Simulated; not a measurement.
# C₄H₁₀F₂InN: single points with varied inputs

How do the results and run time of C₄H₁₀F₂InN respond when the settings are drawn wide?

Method: the settings change from run to run; program: unnamed code, Gaussian basis.

## (1) The geometry

The geometry comes from an earlier relaxation with PBE0-D4 in a triple-zeta def2 set; it is a stationary point, not always the lowest conformer. In takes a core potential in def2 sets; no spin-orbit term is included.

SMILES `CC(C)(C)[NH][In]([F])[F]`, 18 atoms, charge 0, spin multiplicity 1.

Atoms are counted from 1 here; the program's logs count them from 0.

Bond lengths: C1–C2 1.527 Å, C1–H9 1.092 Å, C1–H10 1.094 Å, C1–H11 1.091 Å, C2–C3 1.522 Å, C2–C4 1.528 Å, C2–N5 1.467 Å, C3–H12 1.096 Å, C3–H13 1.092 Å, C3–H14 1.092 Å, C4–H15 1.093 Å, C4–H16 1.093 Å, C4–H17 1.095 Å, N5–In6 2.001 Å, N5–H18 1.013 Å, In6–F7 1.939 Å, In6–F8 1.940 Å. Angles: C2–C1–H9 110.7°, C2–C1–H10 110.8°, C2–C1–H11 110.4°, H9–C1–H10 107.8°, H9–C1–H11 108.7°, H10–C1–H11 108.3°, C1–C2–C3 109.9°, C1–C2–C4 109.7°, C1–C2–N5 106.9°, C3–C2–C4 109.9°, C3–C2–N5 108.3°, C4–C2–N5 112.1°, C2–C3–H12 111.5°, C2–C3–H13 110.5°, C2–C3–H14 110.7°, H12–C3–H13 108.4°, H12–C3–H14 107.2°, H13–C3–H14 108.5° and more.

Coordinates:

```xyz
18
C4H10F2InN
C    -0.6249   -1.8291    0.0159
C    -0.1264   -0.3910    0.1402
C     1.3568   -0.3848    0.4808
C    -0.9131    0.3334    1.2313
N    -0.2999    0.2367   -1.1741
In    0.4358    2.0531   -1.5763
F    -0.1156    3.0990   -3.1133
F     1.9185    2.9234   -0.6768
H    -0.4958   -2.3654    0.9586
H    -1.6888   -1.8512   -0.2376
H    -0.0749   -2.3566   -0.7652
H     1.7474    0.6368    0.5533
H     1.9265   -0.9182   -0.2830
H     1.5340   -0.8670    1.4440
H    -1.9751    0.3807    0.9764
H    -0.8182   -0.1706    2.1968
H    -0.5445    1.3574    1.3544
H    -1.2420    0.1135   -1.5254
```

## (2) B2GP-PLYP/ANO-RCC-VTZP

Input file in.yaml:

```yaml
crystal:
  periodic: [false, false, false]
  atoms:
    - {symbol: C, position_ang: [-0.624901, -1.829088, 0.015884]}
    - {symbol: C, position_ang: [-0.126389, -0.390966, 0.140181]}
    - {symbol: C, position_ang: [1.356826, -0.384765, 0.480797]}
    - {symbol: C, position_ang: [-0.913059, 0.333378, 1.231340]}
    - {symbol: N, position_ang: [-0.299914, 0.236680, -1.174128]}
    - {symbol: In, position_ang: [0.435837, 2.053067, -1.576328]}
    - {symbol: F, position_ang: [-0.115577, 3.098952, -3.113307]}
    - {symbol: F, position_ang: [1.918535, 2.923358, -0.676771]}
    - {symbol: H, position_ang: [-0.495799, -2.365441, 0.958589]}
    - {symbol: H, position_ang: [-1.688849, -1.851198, -0.237592]}
    - {symbol: H, position_ang: [-0.074855, -2.356555, -0.765235]}
    - {symbol: H, position_ang: [1.747405, 0.636834, 0.553342]}
    - {symbol: H, position_ang: [1.926530, -0.918216, -0.283045]}
    - {symbol: H, position_ang: [1.534049, -0.866988, 1.444042]}
    - {symbol: H, position_ang: [-1.975068, 0.380676, 0.976399]}
    - {symbol: H, position_ang: [-0.818214, -0.170573, 2.196802]}
    - {symbol: H, position_ang: [-0.544535, 1.357353, 1.354415]}
    - {symbol: H, position_ang: [-1.242032, 0.113484, -1.525392]}
basis:
  gaussian: {orbitals: ANO-RCC-VTZP}
hamiltonian: {xc: {name: B2GP-PLYP}}
output: {forces: true}
```

The run is started by

```
> dft run in.yaml --threads 2 --pin off --events-out ev --progress --plain --max-ram 31744MiB --backend cuda --devices 0, --max-vram 18GiB
```

Log:

```text
Functional definition: B2GP-PLYP
  name "B2GP-PLYP"
  cite "Karton, Tarnopolsky, Lamère, Schatz & Martin, J. Phys. Chem. A 112, 12868 (2008) doi:10.1021/jp801805p"
  cite "Becke, Phys. Rev. A 38, 3098 (1988) doi:10.1103/PhysRevA.38.3098"
  cite "Lee, Yang & Parr, Phys. Rev. B 37, 785 (1988) doi:10.1103/PhysRevB.37.785"
  parameter a = 0.65
  parameter c = 0.36
  exchange = (1 - a)*b88_x + a*exact_x
  correlation = (1 - c)*lyp_c + c*(mp2_os + mp2_ss)
2576 factors; integrals over basis functions are off by at most 1.0e-3 eV
mean field evaluation 1: about -171212.6158 eV, gradient 7.7e1 eV
mean field evaluation 2: about -171212.9967 eV, gradient 7.7e1 eV
mean field evaluation 4: about -171224.4032 eV, gradient 9.3e0 eV
mean field evaluation 8: about -171224.5848 eV, gradient 8.8e-1 eV
mean field evaluation 16: about -171224.5863 eV, gradient 8.5e-4 eV
mean field -171224.58626743 eV, -6292.3874851351 hartree, gradient 5.3e-6 eV, S^2 0.000000; 0 other end points of the search recorded, 0 dependent functions left out
25 core orbitals not correlated: weight in the atoms' cores, before any rotation towards them, 1.000 or more for the frozen orbitals, at most 0.000 for the correlated occupied ones
reference -171224.58646295 eV, -6292.3874923203 hartree; 29, 29 occupied and 364, 364 virtual orbitals, 2576 factors
second order -59.79964107 eV of doubles, -0.00000000 eV of singles
the calculation of the forces begins
Total energy: -171246.11433373 eV, -6293.1786269794 hartree
Relativity: scalar
Atom 0 at    -0.624901    -1.829088     0.015884 Å, force    -0.066568    -0.202040    -0.022210 eV/Å
Atom 1 at    -0.126389    -0.390966     0.140181 Å, force     0.018946    -0.093488     0.153008 eV/Å
Atom 2 at     1.356826    -0.384765     0.480797 Å, force     0.220049     0.017948     0.037279 eV/Å
Atom 3 at    -0.913059     0.333378     1.231340 Å, force    -0.118678     0.115279     0.156838 eV/Å
Atom 4 at    -0.299914     0.236680    -1.174128 Å, force    -0.094180     0.063607    -0.158630 eV/Å
Atom 5 at     0.435837     2.053067    -1.576328 Å, force    -0.003428     0.025837    -0.014226 eV/Å
Atom 6 at    -0.115577     3.098952    -3.113307 Å, force     0.001540    -0.001677    -0.002721 eV/Å
Atom 7 at     1.918535     2.923358    -0.676771 Å, force    -0.007696    -0.009086    -0.004000 eV/Å
Atom 8 at    -0.495799    -2.365441     0.958589 Å, force    -0.016289     0.077383    -0.129143 eV/Å
Atom 9 at    -1.688849    -1.851198    -0.237592 Å, force     0.149506     0.007868     0.031067 eV/Å
Atom 10 at    -0.074855    -2.356555    -0.765235 Å, force    -0.079851     0.077149     0.115201 eV/Å
Atom 11 at     1.747405     0.636834     0.553342 Å, force    -0.057008    -0.158383    -0.010912 eV/Å
Atom 12 at     1.926530    -0.918216    -0.283045 Å, force    -0.084617     0.076218     0.110625 eV/Å
Atom 13 at     1.534049    -0.866988     1.444042 Å, force    -0.030134     0.065938    -0.135426 eV/Å
Atom 14 at    -1.975068     0.380676     0.976399 Å, force     0.153689    -0.006983     0.031798 eV/Å
Atom 15 at    -0.818214    -0.170573     2.196802 Å, force    -0.005605     0.062756    -0.138039 eV/Å
Atom 16 at    -0.544535     1.357353     1.354415 Å, force    -0.054633    -0.144790    -0.021306 eV/Å
Atom 17 at    -1.242032     0.113484    -1.525392 Å, force     0.074957     0.026464     0.000796 eV/Å
Dipole moment:    -0.430317    -0.796830     0.461269 e Å
```

Run time: 21 s. Hardware: 1 × H100 (card shared with other runs) with 2 threads, shared host; peak host memory 4 GiB.

Largest force 0.228 eV/Å, dipole 4.88 D.

## (3) PBE/def2-mTZVP

Set apart from the defaults: charge -1, multiplicity 2, a point charge of 0.50 e beside it, D3(BJ) dispersion.

in.yaml, as its differences from that of step 2:

```diff
@@ -22,4 +22,5 @@
 basis:
-  gaussian: {orbitals: ANO-RCC-VTZP}
-hamiltonian: {xc: {name: B2GP-PLYP}}
-output: {forces: true}
+  gaussian: {orbitals: def2-mTZVP, point_charges: [{charge: 0.50, position_ang: [6.691, 0.392, 0.798]}]}
+total_charge: -1
+magnetization: {spin_polarized: true, initial_magnetization: 1}
+hamiltonian: {xc: {name: PBE}, dispersion: d3bj}
```

The run is started by

```
> dft run in.yaml --threads 2 --pin off --events-out ev --progress --plain --max-ram 31744MiB --backend cpu
```

Log:

```text
Functional definition: PBE
  name "PBE"
  cite "Perdew, Burke & Ernzerhof, Phys. Rev. Lett. 77, 3865 (1996) doi:10.1103/PhysRevLett.77.3865"
  parent pbe
  parameter kappa = 0.804
  parameter beta = 0.06672455060314922
  exchange = pbe_x(kappa = kappa, mu = beta*pi^2/3)
  correlation = pbe_c(beta = beta)
1964 factors; their error is unknown
mean field evaluation 1: about -16383.9247 eV, gradient 6.7e1 eV
mean field evaluation 2: about -16291.6124 eV, gradient 1.4e2 eV
mean field evaluation 4: about -16402.5510 eV, gradient 1.5e1 eV
mean field evaluation 8: about -16403.2338 eV, gradient 2.6e-1 eV
mean field evaluation 16: about -16403.1505 eV, gradient 2.0e-2 eV
mean field evaluation 32: about -16402.7754 eV, gradient 2.2e0 eV
mean field -16403.15050271 eV, -602.8046625200 hartree, gradient 2.7e-5 eV, S^2 0.751240; 2 other end points of the search recorded, 0 dependent functions left out
reference -16403.15057508 eV, -602.8046651792 hartree; 41, 40 occupied and 158, 159 virtual orbitals, 1964 factors
Total energy: -16403.60956049 eV, -602.8215325820 hartree
```

Wall time 10 s (2 threads, shared host).

⟨S²⟩ 0.751.

## (4) wPBEh/x2c-TZVPPall

Options: atoms shaken by 0.15 Å.

Input file in.yaml:

```yaml
crystal:
  periodic: [false, false, false]
  atoms:
    - {symbol: C, position_ang: [-0.538677, -1.836064, -0.023120]}
    - {symbol: C, position_ang: [0.071956, -0.390122, 0.158875]}
    - {symbol: C, position_ang: [1.386030, -0.627728, 0.482933]}
    - {symbol: C, position_ang: [-0.771777, 0.372927, 1.413454]}
    - {symbol: N, position_ang: [-0.368037, 0.186480, -1.097355]}
    - {symbol: In, position_ang: [0.568709, 2.274230, -1.587863]}
    - {symbol: F, position_ang: [-0.206043, 3.041290, -3.014548]}
    - {symbol: F, position_ang: [1.796966, 2.853912, -0.608126]}
    - {symbol: H, position_ang: [-0.572042, -2.399070, 0.925675]}
    - {symbol: H, position_ang: [-1.771518, -2.010692, -0.056574]}
    - {symbol: H, position_ang: [0.242001, -2.383598, -0.843870]}
    - {symbol: H, position_ang: [1.667609, 0.504074, 0.504721]}
    - {symbol: H, position_ang: [1.965659, -0.906267, -0.175636]}
    - {symbol: H, position_ang: [1.612639, -1.055422, 1.276771]}
    - {symbol: H, position_ang: [-1.826702, 0.346391, 0.876279]}
    - {symbol: H, position_ang: [-1.171656, -0.170677, 2.510084]}
    - {symbol: H, position_ang: [-0.559192, 1.358781, 1.654940]}
    - {symbol: H, position_ang: [-1.377026, 0.069869, -1.456532]}
basis:
  gaussian: {orbitals: x2c-TZVPPall}
hamiltonian: {xc: {name: wPBEh}}
output: {forces: true}
```

The run is started by

```
> dft run in.yaml --threads 2 --pin off --events-out ev --progress --plain --max-ram 31744MiB --backend cuda --devices 0, --max-vram 18GiB
```

Log:

```text
Functional definition: wPBEh
  name "wPBEh"
  cite "Heyd, Scuseria & Ernzerhof, J. Chem. Phys. 118, 8207 (2003) doi:10.1063/1.1564060"
  cite "Krukau, Vydrov, Izmaylov & Scuseria, J. Chem. Phys. 125, 224106 (2006) doi:10.1063/1.2404663"
  cite "Heyd & Scuseria, J. Chem. Phys. 120, 7274 (2004) doi:10.1063/1.1668634"
  cite "Ernzerhof & Perdew, J. Chem. Phys. 109, 3313 (1998) doi:10.1063/1.476928"
  cite "Perdew, Burke & Ernzerhof, Phys. Rev. Lett. 77, 3865 (1996) doi:10.1103/PhysRevLett.77.3865"
  parent pbe
  parameter a = 0.25
  parameter omega = 0.11/bohr
  exchange = wpbe_x - a*pbe_x_sr(omega) + a*exact_x_sr(omega)
  correlation = pbe_c
2459 factors; their error is unknown
149 factors; integrals over basis functions are off by at most 2.5e-7 eV
mean field evaluation 1: about -171227.3770 eV, gradient 1.1e2 eV
mean field evaluation 2: about -171121.4175 eV, gradient 2.1e2 eV
mean field evaluation 4: about -171250.3708 eV, gradient 1.6e1 eV
mean field evaluation 8: about -171250.8221 eV, gradient 2.8e-1 eV
mean field evaluation 16: about -171251.2166 eV, gradient 4.0e-3 eV
mean field -171251.21659239 eV, -6293.3661315268 hartree, gradient 8.1e-6 eV, S^2 0.000000; 0 other end points of the search recorded, 0 dependent functions left out
the calculation of the forces begins
reference -171251.21665280 eV, -6293.3661337467 hartree; 54, 54 occupied and 363, 363 virtual orbitals, 2459 factors
Total energy: -171251.21665280 eV, -6293.3661337467 hartree
Relativity: scalar
Atom 0 at    -0.538677    -1.836064    -0.023120 Å, force    -1.219846    -2.080527     0.031050 eV/Å
Atom 1 at     0.071956    -0.390122     0.158875 Å, force    -9.361751    -2.083474     0.586499 eV/Å
Atom 2 at     1.386030    -0.627728     0.482933 Å, force    -1.596775    10.479625    -0.906999 eV/Å
Atom 3 at    -0.771777     0.372927     1.413454 Å, force    -4.273668    -4.604241    -0.456481 eV/Å
Atom 4 at    -0.368037     0.186480    -1.097355 Å, force     1.444461     2.882891    -1.488272 eV/Å
Atom 5 at     0.568709     2.274230    -1.587863 Å, force    -8.059541    -8.515394    -2.482612 eV/Å
Atom 6 at    -0.206043     3.041290    -3.014548 Å, force    -1.898497     2.153141    -3.811942 eV/Å
Atom 7 at     1.796966     2.853912    -0.608126 Å, force     8.795269     4.263360     6.769709 eV/Å
Atom 8 at    -0.572042    -2.399070     0.925675 Å, force     1.364939     0.028495     0.015929 eV/Å
Atom 9 at    -1.771518    -2.010692    -0.056574 Å, force     2.985697     1.050635    -1.453232 eV/Å
Atom 10 at     0.242001    -2.383598    -0.843870 Å, force    -2.956966     1.168341     2.104002 eV/Å
Atom 11 at     1.667609     0.504074     0.504721 Å, force     0.902516    -1.390710     0.865803 eV/Å
Atom 12 at     1.965659    -0.906267    -0.175636 Å, force     5.323076    -3.462454    -7.234121 eV/Å
Atom 13 at     1.612639    -1.055422     1.276771 Å, force     1.335588    -3.583018     7.597288 eV/Å
Atom 14 at    -1.826702     0.346391     0.876279 Å, force     1.882993     0.578862     1.188343 eV/Å
Atom 15 at    -1.171656    -0.170677     2.510084 Å, force     2.001390     1.029404    -3.009535 eV/Å
Atom 16 at    -0.559192     1.358781     1.654940 Å, force     0.949329     1.951412     0.140020 eV/Å
Atom 17 at    -1.377026     0.069869    -1.456532 Å, force     2.381789     0.133651     1.544550 eV/Å
Dipole moment:     0.075206    -0.094839     0.139217 e Å
```

It took 6 s on 1 × H100 (card shared with other runs) with 2 threads, shared host; peak host memory 1.2 GiB.

Largest force 11.985 eV/Å, dipole 0.89 D.

## (5) rPW86-PBE/ANO-RCC-VTZP

Input file in.yaml:

```yaml
crystal:
  periodic: [false, false, false]
  atoms:
    - {symbol: C, position_ang: [-0.624901, -1.829088, 0.015884]}
    - {symbol: C, position_ang: [-0.126389, -0.390966, 0.140181]}
    - {symbol: C, position_ang: [1.356826, -0.384765, 0.480797]}
    - {symbol: C, position_ang: [-0.913059, 0.333378, 1.231340]}
    - {symbol: N, position_ang: [-0.299914, 0.236680, -1.174128]}
    - {symbol: In, position_ang: [0.435837, 2.053067, -1.576328]}
    - {symbol: F, position_ang: [-0.115577, 3.098952, -3.113307]}
    - {symbol: F, position_ang: [1.918535, 2.923358, -0.676771]}
    - {symbol: H, position_ang: [-0.495799, -2.365441, 0.958589]}
    - {symbol: H, position_ang: [-1.688849, -1.851198, -0.237592]}
    - {symbol: H, position_ang: [-0.074855, -2.356555, -0.765235]}
    - {symbol: H, position_ang: [1.747405, 0.636834, 0.553342]}
    - {symbol: H, position_ang: [1.926530, -0.918216, -0.283045]}
    - {symbol: H, position_ang: [1.534049, -0.866988, 1.444042]}
    - {symbol: H, position_ang: [-1.975068, 0.380676, 0.976399]}
    - {symbol: H, position_ang: [-0.818214, -0.170573, 2.196802]}
    - {symbol: H, position_ang: [-0.544535, 1.357353, 1.354415]}
    - {symbol: H, position_ang: [-1.242032, 0.113484, -1.525392]}
basis:
  gaussian: {orbitals: ANO-RCC-VTZP}
hamiltonian: {xc: {name: rPW86-PBE}}
output: {forces: true}
```

Same command.

Log:

```text
Functional definition: rPW86-PBE
  name "rPW86-PBE"
  cite "Murray, Lee & Langreth, J. Chem. Theory Comput. 5, 2754 (2009) doi:10.1021/ct900365q"
  cite "Perdew, Burke & Ernzerhof, Phys. Rev. Lett. 77, 3865 (1996) doi:10.1103/PhysRevLett.77.3865"
  parent pbe
  exchange = rpw86_x
  correlation = pbe_c
2715 factors; their error is unknown
mean field evaluation 1: about -171307.2060 eV, gradient 1.3e2 eV
mean field evaluation 2: about -171144.5031 eV, gradient 2.8e2 eV
mean field evaluation 4: about -171336.3365 eV, gradient 4.3e1 eV
mean field evaluation 8: about -171339.7642 eV, gradient 7.5e-1 eV
mean field evaluation 16: about -171339.7063 eV, gradient 3.6e-3 eV
mean field -171339.70630097 eV, -6296.6180683363 hartree, gradient 3.8e-5 eV, S^2 0.000000; 0 other end points of the search recorded, 0 dependent functions left out
the calculation of the forces begins
reference -171339.70651610 eV, -6296.6180762422 hartree; 54, 54 occupied and 364, 364 virtual orbitals, 2715 factors
Total energy: -171339.70651610 eV, -6296.6180762422 hartree
Relativity: scalar
Atom 0 at    -0.624901    -1.829088     0.015884 Å, force    -0.118095    -0.320836    -0.061544 eV/Å
Atom 1 at    -0.126389    -0.390966     0.140181 Å, force     0.058337    -0.018744     0.221050 eV/Å
Atom 2 at     1.356826    -0.384765     0.480797 Å, force     0.313878    -0.019803     0.076069 eV/Å
Atom 3 at    -0.913059     0.333378     1.231340 Å, force    -0.177271     0.143600     0.244389 eV/Å
Atom 4 at    -0.299914     0.236680    -1.174128 Å, force    -0.119451    -0.451831    -0.321202 eV/Å
Atom 5 at     0.435837     2.053067    -1.576328 Å, force    -0.211186    -0.125058     0.150779 eV/Å
Atom 6 at    -0.115577     3.098952    -3.113307 Å, force    -0.234741     0.478068    -0.727224 eV/Å
Atom 7 at     1.918535     2.923358    -0.676771 Å, force     0.703870     0.405367     0.389134 eV/Å
Atom 8 at    -0.495799    -2.365441     0.958589 Å, force     0.005724    -0.052474     0.070404 eV/Å
Atom 9 at    -1.688849    -1.851198    -0.237592 Å, force    -0.092257    -0.028357    -0.023401 eV/Å
Atom 10 at    -0.074855    -2.356555    -0.765235 Å, force     0.031366    -0.071873    -0.056590 eV/Å
Atom 11 at     1.747405     0.636834     0.553342 Å, force     0.049449     0.067376     0.009195 eV/Å
Atom 12 at     1.926530    -0.918216    -0.283045 Å, force     0.071568    -0.041330    -0.047646 eV/Å
Atom 13 at     1.534049    -0.866988     1.444042 Å, force     0.039199    -0.037445     0.079008 eV/Å
Atom 14 at    -1.975068     0.380676     0.976399 Å, force    -0.094330     0.016368    -0.000148 eV/Å
Atom 15 at    -0.818214    -0.170573     2.196802 Å, force    -0.006159    -0.034090     0.099414 eV/Å
Atom 16 at    -0.544535     1.357353     1.354415 Å, force     0.010632     0.085263     0.016111 eV/Å
Atom 17 at    -1.242032     0.113484    -1.525392 Å, force    -0.230535     0.005800    -0.117799 eV/Å
Dipole moment:    -0.417380    -0.813315     0.457695 e Å
```

It took 13 s on 1 × H100 (card shared with other runs) with 2 threads, shared host; peak host memory 1.4 GiB.

Largest force 0.901 eV/Å, dipole 4.91 D.

## (6) BHLYP/def2-mTZVPP

Options: coordinates scaled by 0.92, density fitting with def2-universal-jkfit, D3(BJ) dispersion, high accuracy.

Input file in.yaml:

```yaml
crystal:
  periodic: [false, false, false]
  atoms:
    - {symbol: C, position_ang: [-0.574909, -1.682761, 0.014613]}
    - {symbol: C, position_ang: [-0.116278, -0.359689, 0.128966]}
    - {symbol: C, position_ang: [1.248280, -0.353984, 0.442333]}
    - {symbol: C, position_ang: [-0.840014, 0.306708, 1.132833]}
    - {symbol: N, position_ang: [-0.275921, 0.217746, -1.080197]}
    - {symbol: In, position_ang: [0.400970, 1.888821, -1.450222]}
    - {symbol: F, position_ang: [-0.106331, 2.851036, -2.864243]}
    - {symbol: F, position_ang: [1.765052, 2.689489, -0.622630]}
    - {symbol: H, position_ang: [-0.456135, -2.176206, 0.881902]}
    - {symbol: H, position_ang: [-1.553741, -1.703103, -0.218585]}
    - {symbol: H, position_ang: [-0.068867, -2.168031, -0.704016]}
    - {symbol: H, position_ang: [1.607612, 0.585887, 0.509074]}
    - {symbol: H, position_ang: [1.772408, -0.844759, -0.260401]}
    - {symbol: H, position_ang: [1.411325, -0.797629, 1.328518]}
    - {symbol: H, position_ang: [-1.817063, 0.350222, 0.898287]}
    - {symbol: H, position_ang: [-0.752757, -0.156927, 2.021058]}
    - {symbol: H, position_ang: [-0.500972, 1.248765, 1.246062]}
    - {symbol: H, position_ang: [-1.142669, 0.104405, -1.403361]}
basis:
  gaussian: {orbitals: def2-mTZVPP, fitting: {mean_field: def2-universal-jkfit}}
hamiltonian: {xc: {name: BHLYP}, dispersion: d3bj}
accuracy: high
output: {forces: true}
```

The run is started by

```
> dft run in.yaml --threads 2 --pin off --events-out ev --progress --plain --max-ram 31744MiB --backend cpu
```

Log:

```text
Functional definition: BHLYP
  name "BHLYP"
  cite "Becke, J. Chem. Phys. 98, 1372 (1993) doi:10.1063/1.464304"
  cite "Becke, Phys. Rev. A 38, 3098 (1988) doi:10.1103/PhysRevA.38.3098"
  cite "Lee, Yang & Parr, Phys. Rev. B 37, 785 (1988) doi:10.1103/PhysRevB.37.785"
  parameter a = 0.5
  exchange = (1 - a)*b88_x + a*exact_x
  correlation = lyp_c
929 factors; integrals over basis functions are off by at most 1.6e0 eV
mean field evaluation 1: about -16387.2173 eV, gradient 9.3e1 eV
mean field evaluation 2: about -16380.3023 eV, gradient 1.1e2 eV
mean field evaluation 4: about -16403.2323 eV, gradient 5.3e0 eV
mean field evaluation 8: about -16403.2902 eV, gradient 3.1e-1 eV
mean field evaluation 16: about -16403.2904 eV, gradient 7.8e-5 eV
mean field -16403.29043937 eV, -602.8098050974 hartree, gradient 3.3e-8 eV, S^2 0.000000; 0 other end points of the search recorded, 0 dependent functions left out
the calculation of the forces begins
reference -16403.29047650 eV, -602.8098064617 hartree; 40, 40 occupied and 194, 194 virtual orbitals, 929 factors
Total energy: -16403.98919281 eV, -602.8354838127 hartree
Atom 0 at    -0.574909    -1.682761     0.014613 Å, force    -0.358750    -1.339046     0.204107 eV/Å
Atom 1 at    -0.116278    -0.359689     0.128966 Å, force    -0.011753    -0.446140     0.201509 eV/Å
Atom 2 at     1.248280    -0.353984     0.442333 Å, force     1.356396    -0.047631     0.517640 eV/Å
Atom 3 at    -0.840014     0.306708     1.132833 Å, force    -0.648263     0.550116     0.971589 eV/Å
Atom 4 at    -0.275921     0.217746    -1.080197 Å, force     0.878611    -0.780159    -2.305504 eV/Å
Atom 5 at     0.400970     1.888821    -1.450222 Å, force    -0.666622    -1.068374     0.497510 eV/Å
Atom 6 at    -0.106331     2.851036    -2.864243 Å, force    -1.663751     3.246138    -4.636360 eV/Å
Atom 7 at     1.765052     2.689489    -0.622630 Å, force     4.408597     2.718339     2.644961 eV/Å
Atom 8 at    -0.456135    -2.176206     0.881902 Å, force     0.340272    -1.932490     3.007706 eV/Å
Atom 9 at    -1.553741    -1.703103    -0.218585 Å, force    -3.434370    -0.192677    -0.833026 eV/Å
Atom 10 at    -0.068867    -2.168031    -0.704016 Å, force     1.727735    -1.828790    -2.529938 eV/Å
Atom 11 at     1.607612     0.585887     0.509074 Å, force     1.376499     3.117970     0.312507 eV/Å
Atom 12 at     1.772408    -0.844759    -0.260401 Å, force     1.967424    -1.715658    -2.427351 eV/Å
Atom 13 at     1.411325    -0.797629     1.328518 Å, force     0.755634    -1.547367     3.134408 eV/Å
Atom 14 at    -1.817063     0.350222     0.898287 Å, force    -3.469691     0.214059    -0.723174 eV/Å
Atom 15 at    -0.752757    -0.156927     2.021058 Å, force     0.226335    -1.522199     3.186316 eV/Å
Atom 16 at    -0.500972     1.248765     1.246062 Å, force     1.085176     3.318372     0.509875 eV/Å
Atom 17 at    -1.142669     0.104405    -1.403361 Å, force    -3.869480    -0.744464    -1.732776 eV/Å
Dipole moment:    -0.388109    -0.619715     0.387572 e Å
```

It took 14 s on 2 threads, shared host.

Largest force 5.899 eV/Å, dipole 3.98 D.

(Continued in part 2 of 2.)

Hardware for the timed runs behind this: 2 threads (processor not recorded), plus one NVIDIA H100 GPU for 3 of the runs. Some GPUs were shared, and the program was a development build.
